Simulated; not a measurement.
**[ReNF4]2-: one molecule under many settings**

Aim: run [ReNF4]2- under a spread of inputs, and see what each costs and gives.

Method: the settings change from run to run; program: unnamed code, Gaussian basis.

### Step 1. The geometry

The geometry comes from an earlier relaxation with PBE0-D4/def2-SVPD; it is a stationary point. Re takes a core potential in def2 sets; no spin-orbit term is included.

6 atoms, charge -2, spin multiplicity 1.

Atoms are counted from 1 here; the program's logs count them from 0.

Bond lengths: Re1–N2 1.653 Å, Re1–F3 2.034 Å, Re1–F4 2.034 Å, Re1–F5 2.034 Å, Re1–F6 2.034 Å. Angles: N2–Re1–F3 109.2°, N2–Re1–F4 109.2°, N2–Re1–F5 109.2°, N2–Re1–F6 109.2°, F3–Re1–F4 83.8°, F3–Re1–F5 141.6°, F3–Re1–F6 83.8°, F4–Re1–F5 83.8°, F4–Re1–F6 141.6°, F5–Re1–F6 83.8°.

### Step 2. HF/def2-TZVP

Set apart from the defaults: atoms shaken by 0.08 Å.

Input file in.yaml:

```yaml
crystal:
  periodic: [false, false, false]
  atoms:
    - {symbol: Re, position_ang: [0.076381, 0.016123, 0.159526]}
    - {symbol: N, position_ang: [0.102443, -0.065508, 1.758926]}
    - {symbol: F, position_ang: [1.852411, 0.000664, -0.539840]}
    - {symbol: F, position_ang: [0.096924, 1.887862, -0.516938]}
    - {symbol: F, position_ang: [-1.944925, -0.043040, -0.515967]}
    - {symbol: F, position_ang: [-0.007036, -1.971067, -0.528694]}
basis:
  gaussian: {orbitals: def2-TZVP}
total_charge: -2
hamiltonian: {xc: {name: HF}}
```

Launch:

```console
$ dft run in.yaml --threads 4 --pin off --events-out ev --progress --plain --max-ram 3916MiB
```

The log of the run:

```text
Functional definition: HF
  name "HF"
  cite "Fock, Z. Phys. 61, 126 (1930) doi:10.1007/BF01340294"
  parent pbe
  exchange = exact_x
  correlation = 0
1479 factors; their error is unknown
mean field evaluation 1: about -14389.5272 eV, gradient 9.9e1 eV
mean field evaluation 2: about -14321.0063 eV, gradient 2.3e2 eV
mean field evaluation 4: about -14419.8053 eV, gradient 2.0e1 eV
mean field evaluation 8: about -14420.8192 eV, gradient 3.8e-1 eV
mean field evaluation 16: about -14389.7783 eV, gradient 1.0e2 eV
mean field evaluation 32: about -14405.3837 eV, gradient 1.2e1 eV
mean field evaluation 64: about -14407.8181 eV, gradient 2.6e1 eV
mean field evaluation 96: about -14398.2976 eV, gradient 5.6e1 eV
mean field evaluation 128: about -14400.6083 eV, gradient 1.1e1 eV
mean field -14421.08881926 eV, -529.9652391427 hartree, gradient 2.6e-5 eV, S^2 0.000000; 0 other end points of the search recorded, 0 dependent functions left out
reference -14421.08881926 eV, -529.9652391427 hartree; 30, 30 occupied and 165, 165 virtual orbitals, 1479 factors
Total energy: -14421.08881926 eV, -529.9652391427 hartree
```

It took 6.5 s on 4 threads of Arm Neoverse V1, shared host.

### Step 3. RPA/ANO-RCC-VTZP

This run has correlated electrons set to outside_noble_gas.

Input file in.yaml:

```yaml
crystal:
  periodic: [false, false, false]
  atoms:
    - {symbol: Re, position_ang: [0.000279, -0.000609, 0.170434]}
    - {symbol: N, position_ang: [0.002892, -0.006858, 1.823617]}
    - {symbol: F, position_ang: [1.920302, 0.014065, -0.501299]}
    - {symbol: F, position_ang: [-0.013063, 1.922805, -0.491478]}
    - {symbol: F, position_ang: [-1.921841, -0.010457, -0.495299]}
    - {symbol: F, position_ang: [0.011430, -1.918937, -0.505974]}
basis:
  gaussian: {orbitals: ANO-RCC-VTZP}
total_charge: -2
hamiltonian: {xc: {name: HF}}
correlation: {method: rpa, electrons: outside_noble_gas}
scf: {omitted_lower_state_checks: [starts]}
```

Same command.

The log of the run, cut to the lines that bear on the results:

```text
Functional definition: HF
  name "HF"
  cite "Fock, Z. Phys. 61, 126 (1930) doi:10.1007/BF01340294"
  parent pbe
[...]
1900 factors; integrals over basis functions are off by at most 8.1e-4 eV
[...]
mean field -466485.62246015 eV, -17143.0304300989 hartree, gradient 1.6e-6 eV, S^2 0.000000; 0 other end points of the search recorded, 0 dependent functions left out
39 core orbitals not correlated: weight in the atoms' cores, before any rotation towards them, 0.991 or more for the frozen orbitals, at most 0.006 for the correlated occupied ones
reference -466485.62246015 eV, -17143.0304300989 hartree; 21, 21 occupied and 194, 194 virtual orbitals, 1900 factors
Total energy: -466530.83346441 eV, -17144.6919038604 hartree
Relativity: scalar
Checks for a lower state left out: starts
```

It took 27 s on 4 threads of Arm Neoverse V1, shared host; peak memory 1.1 GiB.

### Step 4. revPBE/x2c-TZVPPall

Set apart from the defaults: charge -3, multiplicity 2, D3(BJ) dispersion.

in.yaml: that of step 3 with these lines changed.

```diff
@@ -10,6 +10,6 @@
 basis:
-  gaussian: {orbitals: ANO-RCC-VTZP}
-total_charge: -2
-hamiltonian: {xc: {name: HF}}
-correlation: {method: rpa, electrons: outside_noble_gas}
-scf: {omitted_lower_state_checks: [starts]}
+  gaussian: {orbitals: x2c-TZVPPall}
+total_charge: -3
+magnetization: {spin_polarized: true, initial_magnetization: 1}
+hamiltonian: {xc: {name: revPBE}, dispersion: d3bj}
+output: {forces: true}
```

Launched as before.

The log of the run, cut to the lines that bear on the results:

```text
Functional definition: revPBE
  name "revPBE"
  cite "Zhang & Yang, Phys. Rev. Lett. 80, 890 (1998) doi:10.1103/PhysRevLett.80.890"
  cite "Perdew, Burke & Ernzerhof, Phys. Rev. Lett. 77, 3865 (1996) doi:10.1103/PhysRevLett.77.3865"
[...]
1594 factors; their error is unknown
[...]
mean field -466692.09553800 eV, -17150.6181757575 hartree, gradient 2.0e-5 eV, S^2 0.751102; 10 other end points of the search recorded, 0 dependent functions left out
[...]
reference -466692.09560212 eV, -17150.6181781140 hartree; 61, 60 occupied and 191, 192 virtual orbitals, 1594 factors
Total energy: -466692.36324849 eV, -17150.6280139364 hartree
Relativity: scalar
Atom 0 at     0.000279    -0.000609     0.170434 Å, force    -0.000415     0.000830    -0.264087 eV/Å
Atom 1 at     0.002892    -0.006858     1.823617 Å, force     0.002268    -0.005222     1.412377 eV/Å
Atom 2 at     1.920302     0.014065    -0.501299 Å, force     0.623307     0.005296    -0.288045 eV/Å
Atom 3 at    -0.013063     1.922805    -0.491478 Å, force    -0.004356     0.624849    -0.284675 eV/Å
Atom 4 at    -1.921841    -0.010457    -0.495299 Å, force    -0.624407    -0.002665    -0.286132 eV/Å
Atom 5 at     0.011430    -1.918937    -0.505974 Å, force     0.003603    -0.623088    -0.289437 eV/Å
Dipole moment:    -0.001222     0.002718    -0.750164 e Å
```

Run time: 44 s. Hardware: 4 threads of Arm Neoverse V1, shared host; peak memory 1 GiB.

Largest force 1.412 eV/Å, ⟨S²⟩ 0.751.

### Step 5. The runs in one table

```
              level  charge  multiplicity  geometry  functions  energy (eV)   time
       HF/def2-TZVP      -2             1    shaken        195   -14421.089  6.5 s
   RPA/ANO-RCC-VTZP      -2             1   relaxed        254  -466530.833   27 s
revPBE/x2c-TZVPPall      -3             2   relaxed        252  -466692.363   44 s
```

### Step 6. What came out

```
quantity                      value
    runs                          3
quickest        HF/def2-TZVP, 6.5 s
 slowest  revPBE/x2c-TZVPPall, 44 s
```

What this shows: The runs differ in state or geometry as well as level, so their energies can't be set against each other. revPBE/x2c-TZVPPall took 7 times as long as HF/def2-TZVP. The jobs differ in tasks and options as well as level.

A small anion of this charge may not be bound in the gas phase; the finite basis can hold electrons that would leave.
